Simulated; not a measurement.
# GeCl2 (triplet): correlated methods under varied settings

Aim: run GeCl2 (triplet) at one geometry under a spread of methods and options, and see what each costs and gives.

The runs use an electronic-structure code, Gaussian basis; the settings change from run to run.

29 further runs of the same task are left out: 2 for a known fault of the program, 13 that didn't finish, 14 set aside as unsound or not needed.

## (1) The geometry

The geometry is a PBE0/def2-TZVP stationary point (not a proven minimum). No spin-orbit coupling is included. The filled d shell of Ge may be among the frozen orbitals whatever the setting's name suggests; the logs give the count.

3 atoms, charge 0, spin multiplicity 3.

Atoms are counted from 1 here; the program's logs count them from 0.

Bond lengths: Cl1–Ge2 2.152 Å, Ge2–Cl3 2.152 Å. Angles: Cl1–Ge2–Cl3 118.7°.

## (2) HF/cc-pVDZ

File in.yaml:

```yaml
crystal:
  periodic: [false, false, false]
  atoms:
    - {symbol: Cl, position_ang: [0.000000, -0.554943, 1.851052]}
    - {symbol: Ge, position_ang: [0.000000, 0.541696, 0.000000]}
    - {symbol: Cl, position_ang: [0.000000, -0.554943, -1.851052]}
basis:
  gaussian: {orbitals: cc-pVDZ}
magnetization: {spin_polarized: false, initial_magnetization: 2}
hamiltonian: {xc: hf}
output: {forces: true, orbitals: {seedname: orbitals}}
```

Command:

```sh
$ dft run in.yaml --threads 1 --pin off --events-out ev --progress --plain --max-ram 2393MiB
```

The program printed:

```text
Functional definition: HF
  name "HF"
  cite "Fock, Z. Phys. 61, 126 (1930) doi:10.1007/BF01340294"
  parent pbe
  exchange = exact_x
  correlation = 0
717 factors; integrals over basis functions are off by at most 6.1e-4 eV
mean field evaluation 1: about -81479.3597 eV, gradient 1.3e1 eV
mean field evaluation 2: about -81479.3675 eV, gradient 1.3e1 eV
mean field evaluation 4: about -81480.4826 eV, gradient 2.0e0 eV
mean field evaluation 8: about -81480.5466 eV, gradient 7.9e-4 eV
mean field evaluation 16: about -81480.5466 eV, gradient 1.3e-5 eV
mean field -81480.54664298 eV, -2994.3548596313 hartree, gradient 1.3e-5 eV, S^2 2.000000; 0 other end points of the search recorded, 0 dependent functions left out
the calculation of the forces begins
reference -81480.54664298 eV, -2994.3548596313 hartree; 34, 32 occupied and 29, 31 virtual orbitals, 717 factors
Total energy: -81480.54664298 eV, -2994.3548596313 hartree
Atom 0 at     0.000000    -0.554943     1.851052 Å, force    -0.000000    -0.113364     0.076875 eV/Å
Atom 1 at     0.000000     0.541696     0.000000 Å, force     0.000000     0.226727     0.000000 eV/Å
Atom 2 at     0.000000    -0.554943    -1.851052 Å, force    -0.000000    -0.113364    -0.076875 eV/Å
Dipole moment:    -0.000000     0.389117     0.000000 e Å
```

It took 1.6 s on 1 thread of Arm Neoverse V2, shared host.

## (3) HF/cc-pVDZ

in.yaml: that of step 2 with these lines changed.

```diff
@@ -10,2 +10,3 @@
 hamiltonian: {xc: hf}
-output: {forces: true, orbitals: {seedname: orbitals}}
+scf: {lower_state_search: off}
+output: {orbitals: {seedname: orbitals}}
```

Same command.

The program printed:

```text
Functional definition: HF
  name "HF"
  cite "Fock, Z. Phys. 61, 126 (1930) doi:10.1007/BF01340294"
  parent pbe
  exchange = exact_x
  correlation = 0
these checks for a lower state are left out or cut short: stability, starts, cluster_reference, orbital_swaps, neighbouring_geometries, increment
717 factors; integrals over basis functions are off by at most 6.1e-4 eV
mean field evaluation 1: about -81479.3597 eV, gradient 1.3e1 eV
mean field evaluation 2: about -81479.3675 eV, gradient 1.3e1 eV
mean field evaluation 4: about -81480.4826 eV, gradient 2.0e0 eV
mean field evaluation 8: about -81480.5466 eV, gradient 7.9e-4 eV
mean field -81480.54664298 eV, -2994.3548596313 hartree, gradient 3.5e-6 eV, S^2 2.000000; 0 other end points of the search recorded, 0 dependent functions left out
reference -81480.54664298 eV, -2994.3548596313 hartree; 34, 32 occupied and 29, 31 virtual orbitals, 717 factors
Total energy: -81480.54664298 eV, -2994.3548596313 hartree
Checks for a lower state left out: stability, starts, cluster_reference, orbital_swaps, neighbouring_geometries, increment
```

Wall time 0.85 s (1 thread of Arm Neoverse V2, shared host).

## (4) MP2 on ROHF/cc-pVDZ

in.yaml: that of step 3 with these lines changed.

```diff
@@ -7,6 +7,6 @@
 basis:
-  gaussian: {orbitals: cc-pVDZ}
+  gaussian: {orbitals: cc-pVDZ, fitting: {mean_field: def2-universal-jkfit}}
 magnetization: {spin_polarized: false, initial_magnetization: 2}
-hamiltonian: {xc: hf}
+hamiltonian: {pseudopotentials: {relativity: scalar}}
+correlation: {method: mp2, electrons: valence}
 scf: {lower_state_search: off}
-output: {orbitals: {seedname: orbitals}}
```

The command is unchanged.

The program printed (excerpt; [...] marks lines left out):

```text
Functional definition: HF
  name "HF"
  cite "Fock, Z. Phys. 61, 126 (1930) doi:10.1007/BF01340294"
  parent pbe
[...]
522 factors; integrals over basis functions are off by at most 1.3e-2 eV
[...]
mean field -82013.88091184 eV, -3013.9545325051 hartree, gradient 1.9e-6 eV, S^2 2.000000; 0 other end points of the search recorded, 0 dependent functions left out
19 core orbitals not correlated: weight in the atoms' cores, before any rotation towards them, 1.000 or more for the frozen orbitals, at most 0.000 for the correlated occupied ones
reference -82013.88091184 eV, -3013.9545325051 hartree; 15, 13 occupied and 29, 31 virtual orbitals, 522 factors
second order -9.21536026 eV of doubles, -0.05703611 eV of singles
Total energy: -82023.15330822 eV, -3014.2952867868 hartree
Relativity: scalar
Checks for a lower state left out: stability, starts, cluster_reference, orbital_swaps, neighbouring_geometries, increment
```

Run time: 0.51 s. Hardware: 1 thread of Arm Neoverse V2, shared host.

## (5) CCSD(T)/cc-pVDZ

File in.yaml:

```yaml
crystal:
  periodic: [false, false, false]
  atoms:
    - {symbol: Cl, position_ang: [0.000000, -0.554943, 1.851052]}
    - {symbol: Ge, position_ang: [0.000000, 0.541696, 0.000000]}
    - {symbol: Cl, position_ang: [0.000000, -0.554943, -1.851052]}
basis:
  gaussian: {orbitals: cc-pVDZ, point_charges: [{charge: 1.00, position_ang: [4.691, -0.133, 0.702]}]}
magnetization: {spin_polarized: true, initial_magnetization: 2}
hamiltonian: {xc: {name: PBE0}}
correlation: {method: ccsd_t, electrons: outside_noble_gas}
```

Launched as before.

The program printed (excerpt; [...] marks lines left out):

```text
Functional definition: PBE0
  name "PBE0"
  cite "Adamo & Barone, J. Chem. Phys. 110, 6158 (1999) doi:10.1063/1.478522"
  cite "Perdew, Burke & Ernzerhof, Phys. Rev. Lett. 77, 3865 (1996) doi:10.1103/PhysRevLett.77.3865"
  parent pbe
[...]
717 factors; integrals over basis functions are off by at most 6.4e-4 eV
[...]
mean field -81547.44634721 eV, -2996.8133784154 hartree, gradient 6.5e-6 eV, S^2 2.004064; 0 other end points of the search recorded, 0 dependent functions left out
24 core orbitals not correlated: weight in the atoms' cores, before any rotation towards them, 0.998 or more for the frozen orbitals, at most 0.001 for the correlated occupied ones
reference -81480.10012287 eV, -2994.3384503199 hartree; 10, 8 occupied and 29, 31 virtual orbitals, 717 factors
second order -9.12755246 eV of doubles, -0.26795799 eV of singles
cycle   1  -9.68646199 eV  change   -3.0e-1 eV  update   7.4e-2
[...]
cycle  11  -9.92132986 eV  change   -9.2e-6 eV  update   7.3e-6
perturbative correction -0.26637263 eV, -0.0097890137 hartree
Total energy: -81490.28782536 eV, -2994.7128414810 hartree
```

It took 5.5 s on 1 thread of Arm Neoverse V2, shared host.

From the report: ⟨S²⟩ of the determinant 2.004 (pure triplet: 2.00); correlation -10.1877 eV; T1 0.015; largest double amplitude 0.03. The orbitals are Kohn-Sham ones, so correlation energy and T1 don't compare with those on Hartree-Fock orbitals.

## (6) BCCD(T)/cc-pVDZ

File in.yaml:

```yaml
crystal:
  periodic: [false, false, false]
  atoms:
    - {symbol: Cl, position_ang: [0.000000, -0.554943, 1.851052]}
    - {symbol: Ge, position_ang: [0.000000, 0.541696, 0.000000]}
    - {symbol: Cl, position_ang: [0.000000, -0.554943, -1.851052]}
basis:
  gaussian: {orbitals: cc-pVDZ}
magnetization: {spin_polarized: true, initial_magnetization: 2}
hamiltonian: {xc: {name: PBE}, pseudopotentials: {relativity: none}}
correlation: {method: bccd_t, electrons: outside_noble_gas}
output: {forces: true}
```

Same command.

The program printed (excerpt; [...] marks lines left out):

```text
Functional definition: PBE
  name "PBE"
  cite "Perdew, Burke & Ernzerhof, Phys. Rev. Lett. 77, 3865 (1996) doi:10.1103/PhysRevLett.77.3865"
  parent pbe
[...]
717 factors; integrals over basis functions are off by at most 6.1e-4 eV
[...]
mean field -81543.87600876 eV, -2996.6821708976 hartree, gradient 6.2e-6 eV, S^2 2.002271; 3 other end points of the search recorded, 0 dependent functions left out
24 core orbitals not correlated: weight in the atoms' cores, before any rotation towards them, 0.998 or more for the frozen orbitals, at most 0.001 for the correlated occupied ones
reference -81479.51512551 eV, -2994.3169520637 hartree; 10, 8 occupied and 29, 31 virtual orbitals, 717 factors
second order -9.27718175 eV of doubles, -0.47861266 eV of singles
cycle   1  -9.98698794 eV  change   -2.5e-1 eV  update   8.5e-2
[...]
cycle  13  -10.22760847 eV  change   -7.6e-7 eV  update   1.3e-6
perturbative correction -0.25222691 eV, -0.0092691678 hartree
[...]
Total energy: -81489.99496089 eV, -2994.7020789101 hartree
Atom 0 at     0.000000    -0.554943     1.851052 Å, force     0.000000    -0.277298     0.464619 eV/Å
Atom 1 at     0.000000     0.541696     0.000000 Å, force    -0.000000     0.554595     0.000000 eV/Å
Atom 2 at     0.000000    -0.554943    -1.851052 Å, force     0.000000    -0.277298    -0.464619 eV/Å
Dipole moment:     0.000000     0.257143     0.000000 e Å
```

Run time: 16 s. Hardware: 1 thread of Arm Neoverse V2, shared host.

From the report: ⟨S²⟩ of the determinant 2.002 (pure triplet: 2.00); correlation -10.4798 eV; largest double amplitude 0.03.

## (7) BCCD on ROHF/cc-pVDZ

File in.yaml:

```yaml
crystal:
  periodic: [false, false, false]
  atoms:
    - {symbol: Cl, position_ang: [0.000000, -0.554943, 1.851052]}
    - {symbol: Ge, position_ang: [0.000000, 0.541696, 0.000000]}
    - {symbol: Cl, position_ang: [0.000000, -0.554943, -1.851052]}
basis:
  gaussian: {orbitals: cc-pVDZ}
magnetization: {spin_polarized: false, initial_magnetization: 2}
correlation: {method: bccd, electrons: outside_noble_gas}
accuracy: high
scf: {lower_state_search: light}
output: {forces: true}
```

Launched as before.

The program printed (excerpt; [...] marks lines left out):

```text
Functional definition: HF
  name "HF"
  cite "Fock, Z. Phys. 61, 126 (1930) doi:10.1007/BF01340294"
  parent pbe
[...]
1313 factors; integrals over basis functions are off by at most 4.4e-9 eV
[...]
mean field -81480.54697034 eV, -2994.3548716615 hartree, gradient 5.9e-8 eV, S^2 2.000000; 1 other end points of the search recorded, 0 dependent functions left out
[...]
determinant -81480.54697034 eV, -2994.3548716615 hartree, with singles and doubles -81490.15313891 eV, -2994.7078918454 hartree
determinant -81477.36948374 eV, -2994.2381011828 hartree, with singles and doubles -81487.36956158 eV, -2994.6055972652 hartree
24 core orbitals not correlated: weight in the atoms' cores, before any rotation towards them, 0.999 or more for the frozen orbitals, at most 0.001 for the correlated occupied ones
reference -81480.54697034 eV, -2994.3548716615 hartree; 10, 8 occupied and 29, 31 virtual orbitals, 1313 factors
second order -8.73866466 eV of doubles, -0.04468559 eV of singles
cycle   1  -9.59776020 eV  change    8.4e-3 eV  update   1.1e-2
[...]
cycle  19  -9.59697898 eV  change  -6.7e-10 eV  update   1.8e-9
[...]
Total energy: -81490.14394932 eV, -2994.7075541341 hartree
Atom 0 at     0.000000    -0.554943     1.851052 Å, force     0.000000    -0.233201     0.378714 eV/Å
Atom 1 at     0.000000     0.541696     0.000000 Å, force    -0.000000     0.466402     0.000000 eV/Å
Atom 2 at     0.000000    -0.554943    -1.851052 Å, force     0.000000    -0.233201    -0.378714 eV/Å
Dipole moment:     0.000000     0.276784    -0.000000 e Å
```

Wall time 26 s (1 thread of Arm Neoverse V2, shared host); peak memory 0.4 GiB.

From the report: correlation -9.5970 eV; largest double amplitude 0.03.

## (8) The runs in one table

Where basis and cores are those of an earlier UCCSDT(Q)/cc-pVDZ run (-81490.4527 eV), and the state is the same kind, the miss against it is given.

| level | correlated | functions | energy (eV) | from UCCSDT(Q) (meV) | time |
| --- | --- | --- | --- | --- | --- |
| HF/cc-pVDZ |  | 63 | -81480.5466 | 9906.0 | 1.6 s |
| HF/cc-pVDZ |  | 63 | -81480.5466 | 9906.0 | 0.85 s |
| MP2 on ROHF/cc-pVDZ (relativity set) | valence | 63 | -82023.1533 |  | 0.51 s |
| CCSD(T)/cc-pVDZ (beside a point charge, on PBE0 orbitals) | outside noble gas | 63 | -81490.2878 |  | 5.5 s |
| BCCD(T)/cc-pVDZ (on PBE orbitals) | outside noble gas | 63 | -81489.9950 |  | 16 s |
| BCCD on ROHF/cc-pVDZ | outside noble gas | 63 | -81490.1439 | 308.7 | 26 s |

## (9) Results

| quantity | value |
| --- | --- |
| runs | 6 |
| quickest | MP2 on ROHF/cc-pVDZ (relativity set), 0.51 s |
| slowest | BCCD on ROHF/cc-pVDZ, 26 s |

Total energies in different bases, with other cores or another treatment of relativity can't be set against each other. BCCD on ROHF/cc-pVDZ took 50 times as long as MP2 on ROHF/cc-pVDZ (relativity set); the jobs differ in more than the method. Hartree-Fock, CASSCF and CASCI lack dynamic correlation by design.
